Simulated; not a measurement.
# TiSiRu: a trial structure relaxed, part 2 of 2

Where does TiSiRu go from the start given, structure listed in a database for this formula (Pnma, No. 62)?

DFT PBE, scalar-relativistic, plane waves, PAW. The steps go on from the part before.

## Step 3: Full relaxation

File input.yaml:

```yaml
crystal:
  lattice:
    - [6.099111, 0.0, 0.0]
    - [0.0, 3.954151, 0.0]
    - [0.0, 0.0, 7.268358]
  atoms:
    - { symbol: Ti, position: [0.980272, 0.75, 0.813713] }
    - { symbol: Ti, position: [0.019728, 0.25, 0.186287] }
    - { symbol: Ti, position: [0.480272, 0.75, 0.686287] }
    - { symbol: Ti, position: [0.519728, 0.25, 0.313713] }
    - { symbol: Si, position: [0.224136, 0.75, 0.375841] }
    - { symbol: Si, position: [0.775864, 0.25, 0.624159] }
    - { symbol: Si, position: [0.724136, 0.75, 0.124159] }
    - { symbol: Si, position: [0.275864, 0.25, 0.875841] }
    - { symbol: Ru, position: [0.834873, 0.75, 0.444091] }
    - { symbol: Ru, position: [0.165127, 0.25, 0.555909] }
    - { symbol: Ru, position: [0.334873, 0.75, 0.055909] }
    - { symbol: Ru, position: [0.665127, 0.25, 0.944091] }
basis:
  ecutwfc: 420
kpoints:
  mp_grid: { grid: [6, 10, 6] }
hamiltonian:
  xc: pbe
scf:
  occupations: { method: gaussian, width: 0.1 }
output:
  forces: true
  stress: true
  eigenvalues: true
relax:
  adjacent_minimum: "off"
  f_tol: 0.01
  max_steps: 80
  cell: { stress_tol: 0.05 }
```

The run is started by

```console
$ dft run input.yaml --threads 1 --pin off --max-ram 2560MiB --backend cpu --events-out ev --progress --plain --runs-dir out
```

What it wrote:

```text
Warning: RAYON_NUM_THREADS=1 ignored (pool sized by the plan → 1); use --threads N
Engine: dft, aarch64-unknown-linux-gnu
Pseudopotentials: kind: paw
Pseudopotential: Ti, paw, valence charge 12, recommended cutoff 420 eV (normal), Ti.paw
Pseudopotential: Si, paw, valence charge 4, recommended cutoff 420 eV (normal), Si.paw
Pseudopotential: Ru, paw, valence charge 16, recommended cutoff 420 eV (normal), Ru.paw
Functional definition: PBE
  parameter kappa = 0.804
  parameter beta = 0.06672455060314922
  exchange = pbe_x(kappa = kappa, mu = beta*pi^2/3)
  correlation = pbe_c(beta = beta)
Crystal: 12 atoms, lattice volume = 175.290 Å³
Basis set: ecut = 420 eV, 3441 PW (Γ), exchange–correlation on 90×54×100 points (8 copies of the dense FFT grid, shifted against one another)
Bands: 77, of which v1, the nominal top of the filled ones, is band 64 counted from 1 (63 counted from 0)
Symmetry: 8 space group operations
Space group: Pnma (ITA 62), of the structure as read, at distance tolerance 5.6e-5 Å
k-points: 96 of 360
Non-local potential: Ti, projectors of the file, l = 0: 3, l = 1: 2, l = 2: 3, l = 3: 1
Non-local potential: Si, projectors of the file, l = 0: 2, l = 1: 2, l = 2: 2
Non-local potential: Ru, projectors of the file, l = 0: 3, l = 1: 2, l = 2: 2, l = 3: 1
PAW form: soft (Blöchl's): semilocal exchange-correlation on the pseudo side does not see the compensation charge
PAW one-centre angular grid: Ti, 590 points (default); XC on 64 Gauss nodes
PAW one-centre angular grid: Si, 110 points (default); XC on 64 Gauss nodes
PAW one-centre angular grid: Ru, 590 points (default); XC on 64 Gauss nodes
Initial density: superposition of atomic densities (neutral atoms: chi_scale 0, normalization atom), corrected by the library's trained network
Initial wavefunctions: pseudopotential atomic-orbital guess
Functional: x = pbe(κ = 0.804, μ = 0.2195149727645171), c = pbe(β = 0.06672455060314922)
SCF iter   1: F=—  HF=-36066.371603 eV  |F-HF|=—  |Δ(HF+E_count)|=         —  Δρ=6.41e-3  dr2=2.96e-2  ethr=1.77e-3  ⟨swp⟩=5.5  Hψ=24765  notcnv=0
preconditioner: auto → Kerker (q_TF=auto, 2.589 Å⁻¹)  [metal: Δε(μ)=0.022 eV  Ē_g=4.565 eV  σ=0.100 eV  W_gap=0.13  n_scr=50 (ndim 8)  ℏωp=22.4 eV  f_vac=0.000  D(μ)=3.73/eV (n_scr^D=20)]
SCF iter   2: F=—  HF=-36066.371927 eV  |F-HF|=—  |Δ(HF+E_count)|=   3.24e-4  Δρ=3.54e-3  dr2=1.11e-2  ethr=2.31e-5  ⟨swp⟩=2.0  Hψ=11371  notcnv=0
SCF iter   3: F=—  HF=-36066.370832 eV  |F-HF|=—  |Δ(HF+E_count)|=   1.09e-3  Δρ=6.69e-4  dr2=8.95e-4  ethr=8.64e-6  ⟨swp⟩=2.0  Hψ=9433  notcnv=0
SCF iter   4: F=—  HF=-36066.370719 eV  |F-HF|=—  |Δ(HF+E_count)|=   1.13e-4  Δρ=2.26e-4  dr2=9.71e-5  ethr=6.99e-7  ⟨swp⟩=2.0  Hψ=10242  notcnv=0
SCF iter   5: F=—  HF=-36066.370669 eV  |F-HF|=—  |Δ(HF+E_count)|=   5.03e-5  Δρ=5.03e-5  dr2=3.81e-6  ethr=7.59e-8  ⟨swp⟩=2.1  Hψ=11875  notcnv=0
SCF iter   6: F=—  HF=-36066.370669 eV  |F-HF|=—  |Δ(HF+E_count)|=   8.42e-8  Δρ=1.65e-5  dr2=5.39e-7  ethr=2.98e-9  ⟨swp⟩=2.0  Hψ=12060  notcnv=0
SCF iter   7: F=-36066.370669 eV  HF=-36066.370669 eV  |F-HF|=1.12e-8  |Δ(HF+E_count)|=   5.58e-8  Δρ=3.69e-6  dr2=2.38e-8  ethr=7.81e-11  ⟨swp⟩=8.8  Hψ=31579  notcnv=0
SCF 1 converged in 7 iterations: F = -36066.370669 eV  dr2 = 2.38e-8
relax step   1: F+E_penalty+E_count = -36066.37066856 eV  Δ(F+E_penalty+E_count) = +0.000e0 eV  max|allowed force component| = 4.787e-2 eV/Å  Δτ_max = 0.0000 Å  P = -0.466 GPa  Ω = 175.290 Å³  (7 SCF iters, dr2 threshold 1.00e-7 eV, accepted)
Crystal: 12 atoms, lattice volume = 174.876 Å³
Basis set: ecut = 420 eV, 3421 PW (Γ), exchange–correlation on 90×54×100 points (8 copies of the dense FFT grid, shifted against one another)
Initial density: handed on by an earlier stage of this run
Initial wavefunctions: those handed on with the density
iter 1 solved again at ethr=2.19e-6 eV; its pass at ethr=3.10e-3 eV (dr2=2.81e-3 eV) is discarded
SCF iter   1: F=—  HF=-36066.374055 eV  |F-HF|=—  |Δ(HF+E_count)|=         —  Δρ=1.49e-3  dr2=3.01e-3  ethr=2.19e-6  ⟨swp⟩=2.0  Hψ=32429  notcnv=0
preconditioner: auto → Kerker (q_TF=auto, 2.590 Å⁻¹)  [metal: Δε(μ)=0.005 eV  Ē_g=4.575 eV  σ=0.100 eV  W_gap=0.03  n_scr=50 (ndim 8)  ℏωp=22.5 eV  f_vac=0.000  D(μ)=3.65/eV (n_scr^D=20)]
SCF iter   2: F=—  HF=-36066.373644 eV  |F-HF|=—  |Δ(HF+E_count)|=   4.11e-4  Δρ=8.03e-4  dr2=7.96e-4  ethr=2.19e-6  ⟨swp⟩=1.0  Hψ=7392  notcnv=0
SCF iter   3: F=—  HF=-36066.373486 eV  |F-HF|=—  |Δ(HF+E_count)|=   1.58e-4  Δρ=1.65e-4  dr2=4.83e-5  ethr=6.22e-7  ⟨swp⟩=2.5  Hψ=11283  notcnv=0
SCF iter   4: F=—  HF=-36066.373423 eV  |F-HF|=—  |Δ(HF+E_count)|=   6.31e-5  Δρ=4.16e-5  dr2=3.29e-6  ethr=3.77e-8  ⟨swp⟩=2.0  Hψ=10190  notcnv=0
iter 5 did not close the SCF: its close was put off for the readings that it lacked (scf_convergence_deferred on its scf_iter line)
SCF iter   5: F=-36066.373422 eV  HF=-36066.373422 eV  |F-HF|=1.23e-7  |Δ(HF+E_count)|=   7.89e-7  Δρ=1.36e-5  dr2=2.87e-7  ethr=2.57e-9  ⟨swp⟩=2.0  Hψ=13555  notcnv=0
SCF iter   6: F=-36066.373422 eV  HF=-36066.373422 eV  |F-HF|=1.12e-8  |Δ(HF+E_count)|=   3.07e-8  Δρ=3.10e-6  dr2=1.80e-8  ethr=2.24e-10  ⟨swp⟩=2.0  Hψ=24397  notcnv=0
SCF 2 converged in 6 iterations: F = -36066.373422 eV  dr2 = 1.80e-8
relax step   2: F+E_penalty+E_count = -36066.37342207 eV  Δ(F+E_penalty+E_count) = -2.754e-3 eV  max|allowed force component| = 2.830e-2 eV/Å  Δτ_max = 0.0097 Å  P = +0.120 GPa  Ω = 174.876 Å³  energy of the carried Pulay correction = +1.101e-4 eV  (6 SCF iters, dr2 threshold 6.77e-7 eV, accepted)
Crystal: 12 atoms, lattice volume = 174.939 Å³
iter 1 solved again at ethr=1.03e-6 eV; its pass at ethr=3.10e-3 eV (dr2=1.32e-3 eV) is discarded
SCF iter   1: F=—  HF=-36066.374608 eV  |F-HF|=—  |Δ(HF+E_count)|=         —  Δρ=1.01e-3  dr2=1.34e-3  ethr=1.03e-6  ⟨swp⟩=3.0  Hψ=31062  notcnv=0
preconditioner: auto → Kerker (q_TF=auto, 2.590 Å⁻¹)  [metal: Δε(μ)=0.008 eV  Ē_g=4.577 eV  σ=0.100 eV  W_gap=0.05  n_scr=50 (ndim 8)  ℏωp=22.5 eV  f_vac=0.000  D(μ)=3.53/eV (n_scr^D=20)]
SCF iter   2: F=—  HF=-36066.374507 eV  |F-HF|=—  |Δ(HF+E_count)|=   1.01e-4  Δρ=5.44e-4  dr2=3.70e-4  ethr=1.03e-6  ⟨swp⟩=1.0  Hψ=7392  notcnv=0
SCF iter   3: F=—  HF=-36066.374453 eV  |F-HF|=—  |Δ(HF+E_count)|=   5.43e-5  Δρ=8.35e-5  dr2=1.90e-5  ethr=2.89e-7  ⟨swp⟩=2.0  Hψ=9612  notcnv=0
SCF iter   4: F=—  HF=-36066.374388 eV  |F-HF|=—  |Δ(HF+E_count)|=   6.49e-5  Δρ=2.53e-5  dr2=1.11e-6  ethr=1.48e-8  ⟨swp⟩=2.0  Hψ=10172  notcnv=0
iter 5 did not close the SCF: its close was put off for the readings that it lacked (scf_convergence_deferred on its scf_iter line)
SCF iter   5: F=-36066.374387 eV  HF=-36066.374387 eV  |F-HF|=4.92e-8  |Δ(HF+E_count)|=   2.84e-7  Δρ=8.39e-6  dr2=9.32e-8  ethr=8.66e-10  ⟨swp⟩=2.0  Hψ=13518  notcnv=0
SCF iter   6: F=-36066.374387 eV  HF=-36066.374387 eV  |F-HF|=5.64e-9  |Δ(HF+E_count)|=   1.06e-8  Δρ=1.99e-6  dr2=8.57e-9  ethr=7.28e-11  ⟨swp⟩=2.0  Hψ=25494  notcnv=0
SCF 3 converged in 6 iterations: F = -36066.374387 eV  dr2 = 8.57e-9
relax step   3: F+E_penalty+E_count = -36066.37438742 eV  Δ(F+E_penalty+E_count) = -9.654e-4 eV  max|allowed force component| = 9.142e-3 eV/Å  Δτ_max = 0.0088 Å  P = +0.083 GPa  Ω = 174.939 Å³  energy of the carried Pulay correction = +9.318e-5 eV  (6 SCF iters, dr2 threshold 2.03e-7 eV, accepted)
[... 11 lines left out ...]
relax step   4: F+E_penalty+E_count = -36066.37460057 eV  Δ(F+E_penalty+E_count) = -2.132e-4 eV  max|allowed force component| = 8.846e-3 eV/Å  Δτ_max = 0.0048 Å  P = -0.045 GPa  Ω = 175.088 Å³  energy of the carried Pulay correction = +5.353e-5 eV  (6 SCF iters, dr2 threshold 1.02e-7 eV, accepted)
Initial wavefunctions: pseudopotential atomic-orbital guess (no wavefunctions were taken with the density)
iter 1 solved again at ethr=4.64e-7 eV; its pass at ethr=3.10e-3 eV (dr2=5.94e-4 eV) is discarded
SCF iter   1: F=—  HF=-36066.374600 eV  |F-HF|=—  |Δ(HF+E_count)|=         —  Δρ=2.57e-5  dr2=4.61e-8  ethr=4.64e-7  ⟨swp⟩=3.1  Hψ=43395  notcnv=0
eigensolver tolerance schedule: the retry pair's looser diagonalisation over-reported the residual by 12902.36 of it (diagonalisation noise at an unbounded share of the residual, at the tolerance the schedule requests for it); recorded, not acted on — ethr = c·dr2/N_el stays at c = 1.0e-1
preconditioner: auto → Kerker (q_TF=auto, 2.590 Å⁻¹)  [metal: Δε(μ)=0.033 eV  Ē_g=4.574 eV  σ=0.100 eV  W_gap=0.18  n_scr=50 (ndim 8)  ℏωp=22.5 eV  f_vac=0.000  D(μ)=3.50/eV (n_scr^D=20)]
SCF iter   2: F=—  HF=-36066.374550 eV  |F-HF|=—  |Δ(HF+E_count)|=   4.94e-5  Δρ=1.29e-5  dr2=1.11e-8  ethr=3.60e-11  ⟨swp⟩=3.1  Hψ=18736  notcnv=0
SCF iter   3: F=—  HF=-36066.374551 eV  |F-HF|=—  |Δ(HF+E_count)|=   7.00e-7  Δρ=1.57e-6  dr2=4.69e-10  ethr=8.67e-12  ⟨swp⟩=2.2  Hψ=11961  notcnv=0
iter 4 did not close the SCF: its close was put off for the readings that it lacked (scf_convergence_deferred on its scf_iter line)
SCF iter   4: F=-36066.374551 eV  HF=-36066.374551 eV  |F-HF|=7.28e-11  |Δ(HF+E_count)|=   9.18e-9  Δρ=2.67e-7  dr2=5.77e-11  ethr=1.00e-12  ⟨swp⟩=1.9  Hψ=10392  notcnv=0
iter 5 did not close the SCF: its close was put off for the readings that it lacked (scf_convergence_deferred on its scf_iter line)
SCF iter   5: F=-36066.374551 eV  HF=-36066.374551 eV  |F-HF|=7.28e-12  |Δ(HF+E_count)|=  7.28e-11  Δρ=6.27e-8  dr2=7.18e-12  ethr=1.00e-12  ⟨swp⟩=1.0  Hψ=7392  notcnv=0
iter 6 did not close the SCF: its close was put off for the readings that it lacked (scf_convergence_deferred on its scf_iter line)
SCF iter   6: F=-36066.374551 eV  HF=-36066.374551 eV  |F-HF|=0.00e0  |Δ(HF+E_count)|=  7.28e-12  Δρ=1.69e-8  dr2=5.55e-13  ethr=1.00e-12  ⟨swp⟩=1.0  Hψ=7392  notcnv=0
iter 7 did not close the SCF: its close was put off for the readings that it lacked (scf_convergence_deferred on its scf_iter line)
SCF iter   7: F=-36066.374551 eV  HF=-36066.374551 eV  |F-HF|=7.28e-12  |Δ(HF+E_count)|=    0.00e0  Δρ=3.63e-9  dr2=1.81e-14  ethr=1.00e-12  ⟨swp⟩=1.0  Hψ=7392  notcnv=0
SCF iter   8: F=-36066.374551 eV  HF=-36066.374551 eV  |F-HF|=0.00e0  |Δ(HF+E_count)|=    0.00e0  Δρ=1.19e-9  dr2=1.79e-15  ethr=1.00e-12  ⟨swp⟩=1.7  Hψ=15319  notcnv=0
SCF 5 converged in 8 iterations: F = -36066.374551 eV  dr2 = 1.79e-15
relax step   5: F+E_penalty+E_count = -36066.37455115 eV  Δ(F+E_penalty+E_count) = +4.942e-5 eV  max|allowed force component| = 8.882e-3 eV/Å  Δτ_max = 0.0000 Å  P = -0.044 GPa  Ω = 175.088 Å³  stress off target by 4.84e-2 GPa  SCF on the basis re-selected at this cell (its energy is not comparable with the rows above)  (8 SCF iters)
basis re-selected at this cell: Δ(F+E_penalty+E_count) = +4.942e-5 eV, ΔP = +0.000 GPa vs the last step (what re-selecting the basis moved, of the pressure what is left beyond the Pulay correction that the steps carried, after the strain that the cell walked since its last selection, with what the two solves' SCF thresholds leave and, on support functions, any second-order correction that the steps lacked; it is no measure of the basis error at this ecutwfc). This SCF's stress stands 4.84e-2 GPa from its target on what of the cell is left free (relax.cell.stress_tol is 5.00e-2 GPa) and its largest allowed force component is 8.88e-3 eV/Å (relax.f_tol is 1.00e-2 eV/Å): within both
SCF converged after 8 iterations
Free energy (F): -36066.374551 eV
Harris-Foulkes:  -36066.374551 eV  (|F-HF|=0.00e0)
Internal energy: -36066.357064 eV  (E = F + TS)
E sigma→0 (E₀):  -36066.365808 eV
Entropy (-TS):   -0.017487 eV (-1.457 meV/atom)
Fermi energy:    15.726787 eV
--- Per-component energies (eV) ---
  E_band       = -1046.483806
  E_kinetic    = 3323.143400
  E_local      = -10281.507289  (includes V_loc(G=0)·N_el)
  E_nonlocal   = 1503.121629
  E_hartree    = 3815.901166
  E_xc         = -1383.504193
  E_vxc        = -1645.998198  (∫ρ·V_xc dr)
  E_paw        = -20082.915729  (= ΣΔE_a)
  E_vpaw       = -1577.045503  (= ΣTr[D̂ρ^β])
  E_aug_tail   = -0.000179  (compensation charges beyond the density's cutoff)
  E_ewald      = -12960.595868
  E_smearing   = -0.017487  (= −TS)
  E_closure    = -0.000000  (closes the sum)
  Σ components = -36066.374551   (vs F -36066.374551, Δ=0.00e0)
--- Forces (eV/Å), atoms counted from 1 ---
  atom   1  Ti     0.00071944    -0.00000000    -0.00282023
  atom   2  Ti    -0.00071944     0.00000000     0.00282023
  atom   3  Ti     0.00071944     0.00000000     0.00282023
  atom   4  Ti    -0.00071944    -0.00000000    -0.00282023
  atom   5  Si     0.00501803     0.00000000     0.00888173
  atom   6  Si    -0.00501803     0.00000000    -0.00888173
  atom   7  Si     0.00501803    -0.00000000    -0.00888173
  atom   8  Si    -0.00501803     0.00000000     0.00888173
  atom   9  Ru     0.00434372    -0.00000000     0.00528872
  atom  10  Ru    -0.00434372    -0.00000000    -0.00528872
  atom  11  Ru     0.00434372    -0.00000000    -0.00528872
  atom  12  Ru    -0.00434372     0.00000000     0.00528872
  max |Σ_I F_I| component: 6.07e-18 eV/Å
--- Stress (GPa, compression-positive) ---
       -0.048139       0.000000      -0.000000
        0.000000      -0.036667       0.000000
       -0.000000       0.000000      -0.048356
  P = ⅓ Tr σ = -0.0444 GPa (-0.444 kbar)
--- Band table (eV; the first three rows and the last of 96) ---
  k-point 0: bands = ["-56.5516", "-56.5512", "-56.5313", "-56.5312", "-41.3313", "-41.3249", "-41.3185", "-41.3113", "-26.6683", "-26.6652", "-26.6497", "-26.6478", "-26.6051", "-26.6028", "-26.5999", "-26.5963", "-26.5043", "-26.5039", "-26.4839", "-26.4833", "-17.6425", "-17.6290", "-17.6251", "-17.6115", "-17.6019", "-17.5857", "-17.5635", "-17.5573", "-17.5148", "-17.5021", "-17.4974", "-17.4944", "5.4706", "7.3312", "7.5481", "7.5890", "10.6121", "10.7858", "10.9697", "11.3029", "11.4018", "11.5159", "11.5599", "11.8498", "12.1627", "12.3773", "12.5241", "12.7329", "13.0844", "13.3841", "13.4457", "13.5861", "13.6865", "13.8420", "14.0740", "14.4872", "14.6091", "14.6195", "14.6378", "14.7810", "15.2757", "15.3033", "15.3771", "15.9064", "16.0941", "16.3029", "16.4567", "16.6567", "16.7906", "16.8916", "16.9327", "17.2342", "17.3152", "17.4910", "17.6203", "17.7797", "17.8091"]
  k-point 1: bands = ["-56.5516", "-56.5512", "-56.5313", "-56.5312", "-41.3310", "-41.3257", "-41.3176", "-41.3117", "-26.6681", "-26.6654", "-26.6495", "-26.6479", "-26.6050", "-26.6030", "-26.5997", "-26.5966", "-26.5043", "-26.5039", "-26.4839", "-26.4833", "-17.6416", "-17.6300", "-17.6247", "-17.6138", "-17.5994", "-17.5863", "-17.5625", "-17.5572", "-17.5145", "-17.5041", "-17.4966", "-17.4946", "5.5490", "7.0268", "7.6154", "7.7059", "10.6987", "10.8199", "10.9209", "11.2481", "11.3934", "11.5038", "11.6671", "11.7930", "12.0842", "12.4895", "12.5095", "12.8184", "13.0608", "13.1895", "13.3701", "13.5799", "13.7874", "13.9686", "14.1082", "14.4631", "14.5697", "14.6233", "14.7551", "14.7706", "15.2650", "15.3310", "15.3501", "15.7588", "16.1310", "16.3362", "16.4979", "16.5448", "16.8443", "16.8623", "16.9927", "17.2240", "17.3227", "17.4825", "17.4886", "17.8082", "17.9689"]
  k-point 2: bands = ["-56.5515", "-56.5513", "-56.5313", "-56.5312", "-41.3302", "-41.3274", "-41.3158", "-41.3126", "-26.6676", "-26.6661", "-26.6491", "-26.6482", "-26.6046", "-26.6034", "-26.5990", "-26.5972", "-26.5042", "-26.5040", "-26.4838", "-26.4834", "-17.6392", "-17.6325", "-17.6233", "-17.6176", "-17.5952", "-17.5882", "-17.5603", "-17.5572", "-17.5135", "-17.5079", "-17.4957", "-17.4949", "5.7768", "6.5716", "7.6832", "7.7858", "10.7549", "10.8265", "11.0063", "11.2494", "11.3359", "11.5676", "11.6388", "11.8777", "11.9030", "12.4008", "12.7461", "12.9695", "13.0014", "13.0019", "13.2906", "13.4050", "13.8753", "14.2024", "14.3166", "14.3374", "14.5120", "14.5994", "14.7198", "15.0291", "15.0490", "15.4037", "15.4652", "15.5511", "16.2066", "16.2164", "16.4499", "16.6493", "16.7731", "16.9218", "17.0250", "17.1669", "17.4231", "17.5209", "17.5308", "17.7559", "17.8494"]
  k-point 95: bands = ["-56.5411", "-56.5411", "-56.5411", "-56.5411", "-41.3208", "-41.3208", "-41.3208", "-41.3208", "-26.6585", "-26.6585", "-26.6585", "-26.6585", "-26.6177", "-26.6177", "-26.6177", "-26.6177", "-26.4844", "-26.4844", "-26.4844", "-26.4844", "-17.6284", "-17.6284", "-17.6284", "-17.6284", "-17.5756", "-17.5756", "-17.5756", "-17.5756", "-17.5150", "-17.5150", "-17.5150", "-17.5150", "7.6074", "7.6074", "7.6074", "7.6074", "10.5862", "10.5862", "10.5862", "10.5862", "11.9745", "11.9745", "11.9745", "11.9745", "12.7006", "12.7006", "12.7006", "12.7006", "13.2517", "13.2517", "13.2517", "13.2517", "13.8074", "13.8074", "13.8074", "13.8074", "14.3966", "14.3966", "14.3966", "14.3966", "15.0179", "15.0179", "15.0179", "15.0179", "16.3614", "16.3614", "16.3614", "16.3614", "16.9185", "16.9185", "16.9185", "16.9185", "17.4759", "17.4759", "17.4759", "17.4759", "18.1045"]
--- Relaxed structure (4 steps of the walk, 4 accepted, 1 SCFs on fresh bases) ---
  F+E_penalty+E_count = -36066.37455115 eV   max|allowed force component| = 8.882e-3 eV/Å   (the final SCF, on the basis selected at the relaxed cell)
  cell:  # Å, volume = 175.0881 Å³
    - [6.107676541753638, -1.3905102878769238e-33, 6.296650360197391e-34]
    - [-1.1396194484562768e-33, 3.96080295777675, -6.803698199738965e-35]
    - [7.503767191438816e-34, -1.2506278652398025e-34, 7.237647463277445]
  atoms:
    - { symbol: Ti, position: [0.9838357681527626, 0.75, 0.8138410995780321] }
    - { symbol: Ti, position: [0.01616423184723722, 0.25, 0.18615890042196787] }
    - { symbol: Ti, position: [0.48383576815276264, 0.75, 0.6861589004219677] }
    - { symbol: Ti, position: [0.5161642318472371, 0.25, 0.3138410995780322] }
    - { symbol: Si, position: [0.22293037924285006, 0.75, 0.3753103364329401] }
    - { symbol: Si, position: [0.7770696207571499, 0.25, 0.6246896635670597] }
    - { symbol: Si, position: [0.7229303792428498, 0.75, 0.1246896635670598] }
    - { symbol: Si, position: [0.2770696207571499, 0.25, 0.8753103364329402] }
    - { symbol: Ru, position: [0.8354640414612339, 0.75, 0.44506567653796086] }
    - { symbol: Ru, position: [0.1645359585387659, 0.25, 0.5549343234620391] }
    - { symbol: Ru, position: [0.335464041461234, 0.75, 0.05493432346203917] }
    - { symbol: Ru, position: [0.6645359585387659, 0.25, 0.9450656765379607] }
```

Run time: 8.9 min. Hardware: 1 thread of Arm Neoverse V1, shared host; peak memory 1.1 GiB.

Relaxation path:

| step | energy from step 1 (eV/cell) | largest force component (eV/Å) | pressure (GPa) | volume (Å³) |
| --- | --- | --- | --- | --- |
| 1 | 0.0000 | 0.0479 | -0.47 | 175.29 |
| 2 | -0.0028 | 0.0283 | 0.12 | 174.88 |
| 3 | -0.0037 | 0.0091 | 0.08 | 174.94 |
| 4 | -0.0039 | 0.0088 | -0.04 | 175.09 |
| 5 | -0.0039 | 0.0089 | -0.04 | 175.09 |

Step 1 is the start. Step 5 repeats the geometry before it on a plane-wave basis chosen anew for that cell, so its energy need not be comparable with the rows above.

|  | before | after | change |
| --- | --- | --- | --- |
| a (Å) | 6.099 | 6.108 | +0.1 % |
| b (Å) | 3.954 | 3.961 | +0.2 % |
| c (Å) | 7.268 | 7.238 | -0.4 % |
| volume (Å³/atom) | 14.61 | 14.59 | -0.1 % |
| shortest distance (Å) | 2.398 | 2.396 | -0.1 % |
| space group (0.01 Å) | Pnma | Pnma | same |

Forces and stress were held to the start's 8 operations: a distortion of lower symmetry was not tested.

## Step 4: Results

The summary covers parts 1 to 2. Changes of volume or cell count from the first structure of part 1.

Formation energies count from the elements, computed with the same settings in runs not shown here.

```
                          quantity                                                                      value
                              cell  a = 6.108 Å, b = 3.961 Å, c = 7.238 Å, α = 90.00°, β = 90.00°, γ = 90.00°
                       space group                                                              Pnma (No. 62)
                            volume                                                              14.59 Å³/atom
                   gap on the mesh                                                               none (metal)
formation energy from the elements                                                             -0.808 eV/atom
```

**Reading.** The space group stayed Pnma, and from the first guess the volume went from 14.61 to 14.59 Å³/atom. With -0.81 eV/atom it lies under the elements, which doesn't yet make it stable against other compounds of them.
